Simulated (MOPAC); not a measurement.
**C2H3I (vinyl iodide): MNDO**

What is the adiabatic ionisation energy of C2H3I (vinyl iodide) at MNDO? 

Program for the calculation: MOPAC 23.2.5.

16 further runs of the same task are left out: 16 set aside as unsound or not needed.

**Measured values to compare with.**

From Active Thermochemical Tables, for the gas at 298.15 K: heat of formation 31.2 kcal/mol.

How close the calculation comes is told below.

**1. The structure to begin with**

C2H3I has 6 atoms, charge 0, and is taken as a singlet. As SMILES, `C=CI`. All atoms were displaced at random from a relaxed shape. The run starts from this shape.

Bond lengths: C1–C2 1.314 Å, C2–I3 2.140 Å, C1–H4 1.073 Å, C1–H5 1.079 Å, C2–H6 1.055 Å. Angles: C1–C2–I3 122.4°, C1–C2–H6 125.3°, I3–C2–H6 112.3°, C2–C1–H4 124.3°, C2–C1–H5 118.9°, H4–C1–H5 116.7°.

**2. A geometry optimisation at MNDO**

input.mop

```
MNDO DISP CYCLES=300 EF MULLIK BONDS GNORM=0.05 AUX(PRECISION=6) THREADS=1
job C2H3I

C     -0.625185     0.061308    -0.450752
C      0.369098     0.174586     0.400425
I      1.877662    -1.328486     0.606977
H     -0.748927    -0.760271    -1.129588
H     -1.342486     0.863723    -0.525383
H      0.518472     0.984610     1.060101
```

The run is started by

```console
mopac input.mop
```

input.out, shortened:

```text
MOPAC v23.2.5
MNDO CALCULATION RESULTS
[...]
 *  GNORM      - EXIT WHEN GRADIENT NORM DROPS BELOW 0.050
[...]
           Empirical Formula: C2 H3 I  =     6 atoms
      MOLECULAR POINT GROUP   :   Cs
[...]
 CYCLE:     1 TIME:   0.000 TIME LEFT:  2.00D  GRAD.:   133.479 HEAT:  33.08843
[...]
 CYCLE:    23 TIME:   0.004 TIME LEFT:  2.00D  GRAD.:     0.033 HEAT:  24.48233
[...]
     SCF FIELD WAS ACHIEVED
[...]
                              SUM =         24.48233 KCAL/MOL = FINAL HEAT OF FORMATION
          TOTAL ENERGY            =       -638.96239 EV
          ELECTRONIC ENERGY       =      -1390.65607 EV
          CORE-CORE REPULSION     =        751.69368 EV
          COSMO AREA              =        104.57 SQUARE ANGSTROMS
          COSMO VOLUME            =         90.67 CUBIC ANGSTROMS
          GRADIENT NORM           =          0.03313          =       0.01353 PER ATOM
          IONIZATION POTENTIAL    =         10.123108 EV
          HOMO LUMO ENERGIES (EV) =        -10.123  0.508
          NO. OF FILLED LEVELS    =          9
          MOLECULAR WEIGHT        =        153.9502         POINT GROUP:  Cs
[...]
                             CARTESIAN COORDINATES
   1    C       -0.591016591     0.050474569    -0.446239296
   2    C        0.444166741     0.079172523     0.399350591
   3    I        1.841130497    -1.289988920     0.603854754
   4    H       -0.787411769    -0.762306618    -1.144412861
   5    H       -1.326392178     0.854262726    -0.497417061
   6    H        0.573685882     0.930904755     1.070125226
           Empirical Formula: C2 H3 I  =     6 atoms
      MOLECULAR POINT GROUP   :   Cs
[...]
              NET ATOMIC CHARGES AND DIPOLE CONTRIBUTIONS
  ATOM NO.   TYPE          CHARGE      No. of ELECS.   s-Pop       p-Pop
    1          C           0.008046        3.9920     1.23187     2.76008
    2          C          -0.291211        4.2912     1.24649     3.04472
    3          I           0.110133        6.8899     1.95341     4.93645
    4          H           0.050940        0.9491     0.94906
    5          H           0.048838        0.9512     0.95116
    6          H           0.073253        0.9267     0.92675
 DIPOLE           X         Y         Z       TOTAL
 POINT-CHG.     0.028    -0.450    -0.277     0.529
 HYBRID        -1.168     1.163    -0.159     1.656
 SUM           -1.140     0.713    -0.435     1.413
[...]
 * JOB ENDED NORMALLY *
[...]
```

Run time: 0.08 s. Hardware: 1 thread of Intel Xeon 6975P-C (Granite Rapids), shared host.

The path in brief:

| step | energy from the first frame kept (eV) | largest force (eV/Å) |
| --- | --- | --- |
| 0 | 0.0000 | 4.5334 |
| 1 | -0.2675 | 1.9250 |
| 2 | -0.3197 | 1.7869 |
| 3 | -0.3456 | 1.1713 |
| 4 | -0.3597 | 0.5351 |
| 5 | -0.3687 | 0.3038 |
| 6 | -0.3700 | 0.2818 |
| 7 | -0.3713 | 0.1956 |
| 8 | -0.3720 | 0.0733 |
| 9 | -0.3726 | 0.0784 |
| 10 | -0.3729 | 0.0371 |
| 11 | -0.3729 | 0.0236 |
| 12 | -0.3730 | 0.0346 |
| 13 | -0.3731 | 0.0426 |
| 14 | -0.3732 | 0.0117 |
| 15 | -0.3732 | 0.0072 |
| 16 | -0.3732 | 0.0077 |
| 17 | -0.3732 | 0.0059 |
| 18 | -0.3732 | 0.0052 |
| 19 | -0.3732 | 0.0041 |
| 20 | -0.3732 | 0.0028 |
| 21 | -0.3732 | 0.0014 |
| 22 | -0.3732 | 0.0008 |

After the run. Bond lengths: C1–C2 1.337 Å, C2–I3 1.967 Å, C1–H4 1.089 Å, C1–H5 1.091 Å, C2–H6 1.092 Å. Angles: C1–C2–I3 126.9°, C1–C2–H6 119.8°, I3–C2–H6 113.3°, C2–C1–H4 124.1°, C2–C1–H5 122.4°, H4–C1–H5 113.5°.

**3. The doublet cation: a geometry optimisation at MNDO**

run.mop

```
GNORM=0.05 CYCLES=300 DISP CHARGE=1 MNDO AUX(PRECISION=6) THREADS=1


C     -0.591017 1     0.050475 1    -0.446239 1
C      0.444167 1     0.079173 1     0.399351 1
I      1.841130 1    -1.289989 1     0.603855 1
H     -0.787412 1    -0.762307 1    -1.144413 1
H     -1.326392 1     0.854263 1    -0.497417 1
H      0.573686 1     0.930905 1     1.070125 1
```

The run is started by

```console
mopac run.mop
```

run.out, shortened:

```text
MOPAC v23.2.5
MNDO CALCULATION RESULTS
[...]
 *  GNORM      - EXIT WHEN GRADIENT NORM DROPS BELOW 0.050
[...]
           Empirical Formula: C2 H3 I  =     6 atoms
      MOLECULAR POINT GROUP   :   Cs
[...]
 CYCLE:     1 TIME:   0.008 TIME LEFT:  2.00D  GRAD.:   113.190 HEAT:  252.7832
[...]
 CYCLE:    17 TIME:   0.000 TIME LEFT:  2.00D  GRAD.:     0.034 HEAT:  249.4116
[...]
     SCF FIELD WAS ACHIEVED
[...]
                              SUM =        249.41160 KCAL/MOL = FINAL HEAT OF FORMATION
          TOTAL ENERGY            =       -629.20853 EV
          ELECTRONIC ENERGY       =      -1375.52587 EV
          CORE-CORE REPULSION     =        746.31734 EV
          COSMO AREA              =        105.11 SQUARE ANGSTROMS
          COSMO VOLUME            =         91.19 CUBIC ANGSTROMS
          GRADIENT NORM           =          0.03423          =       0.01398 PER ATOM
          IONIZATION POTENTIAL    =         17.046364 EV
          ALPHA SOMO LUMO (EV)    =        -17.046 -7.268
          BETA  SOMO LUMO (EV)    =        -17.261 -9.310
          NO. OF ALPHA ELECTRONS  =          9
          NO. OF BETA  ELECTRONS  =          8
          MOLECULAR WEIGHT        =        153.9502         POINT GROUP:  Cs
[...]
              NET ATOMIC CHARGES AND DIPOLE CONTRIBUTIONS
  ATOM NO.   TYPE          CHARGE      No. of ELECS.   s-Pop       p-Pop
    1          C           0.283438        3.7166     1.28413     2.43243
    2          C          -0.158008        4.1580     1.29298     2.86503
    3          I           0.491786        6.5082     1.96636     4.54185
    4          H           0.115451        0.8845     0.88455
    5          H           0.122267        0.8777     0.87773
    6          H           0.145066        0.8549     0.85493
 DIPOLE           X         Y         Z       TOTAL
 POINT-CHG.    -4.865     2.731    -2.067     5.950
 HYBRID        -0.990     1.045    -0.096     1.443
 SUM           -5.855     3.777    -2.163     7.296
[...]
                    (S**2)  =    0.761282
[...]
 * JOB ENDED NORMALLY *
[...]
```

Run time: 0.08 s. Hardware: 1 thread of Intel Xeon 6975P-C (Granite Rapids), shared host.

Steps, from the record of the run:

| step | energy from the first frame kept (eV) | largest force (eV/Å) |
| --- | --- | --- |
| 0 | 0.0000 | 3.7301 |
| 1 | -0.1265 | 0.8582 |
| 2 | -0.1387 | 0.7543 |
| 3 | -0.1399 | 0.4989 |
| 4 | -0.1434 | 0.3648 |
| 5 | -0.1455 | 0.2071 |
| 6 | -0.1460 | 0.0424 |
| 7 | -0.1460 | 0.0258 |
| 8 | -0.1461 | 0.0176 |
| 9 | -0.1461 | 0.0146 |
| 10 | -0.1462 | 0.0126 |
| 11 | -0.1462 | 0.0092 |
| 12 | -0.1462 | 0.0062 |
| 13 | -0.1462 | 0.0048 |
| 14 | -0.1462 | 0.0039 |
| 15 | -0.1462 | 0.0015 |
| 16 | -0.1462 | 0.0008 |

After the run. Bond lengths: C1–C2 1.410 Å, C2–I3 1.927 Å, C1–H4 1.092 Å, C1–H5 1.093 Å, C2–H6 1.098 Å. Angles: C1–C2–I3 126.8°, C1–C2–H6 117.4°, I3–C2–H6 115.8°, C2–C1–H4 122.9°, C2–C1–H5 121.2°, H4–C1–H5 115.9°.

**4. What came out**

At MNDO:

| quantity | value |
| --- | --- |
| run 1, MNDO: total energy at the end | -23.48143 Eh |
| run 1, MNDO: dipole moment | 1.41 D |
| run 1, MNDO: HOMO energy | -10.12 eV |
| run 1, MNDO: LUMO energy | 0.51 eV |
| run 1, MNDO: HOMO–LUMO gap | 10.63 eV |
| run 1, MNDO: heat of formation | 24.5 kcal/mol |
| doublet cation: total energy at the end | -23.12299 Eh |
| doublet cation: HOMO energy (over α and β) | -17.05 eV |
| doublet cation: LUMO energy (over α and β) | -9.31 eV |
| doublet cation: heat of formation | 249.4 kcal/mol |
| doublet cation: ⟨S²⟩ | 0.761 |
| adiabatic ionisation energy (to the doublet cation, no zero-point term) | 9.754 eV |

The adiabatic ionisation energy (to the doublet cation, no zero-point term) is 9.75 eV (941 kJ/mol). The optimisation (run 1, MNDO) took 22 steps and changed the energy by -0.373 eV. The measured heat of formation at 298 K is 31.2 kcal/mol (Active Thermochemical Tables); the method is off by -6.7 kcal/mol. The optimisation (doublet cation) took 16 steps and changed the energy by -0.146 eV.
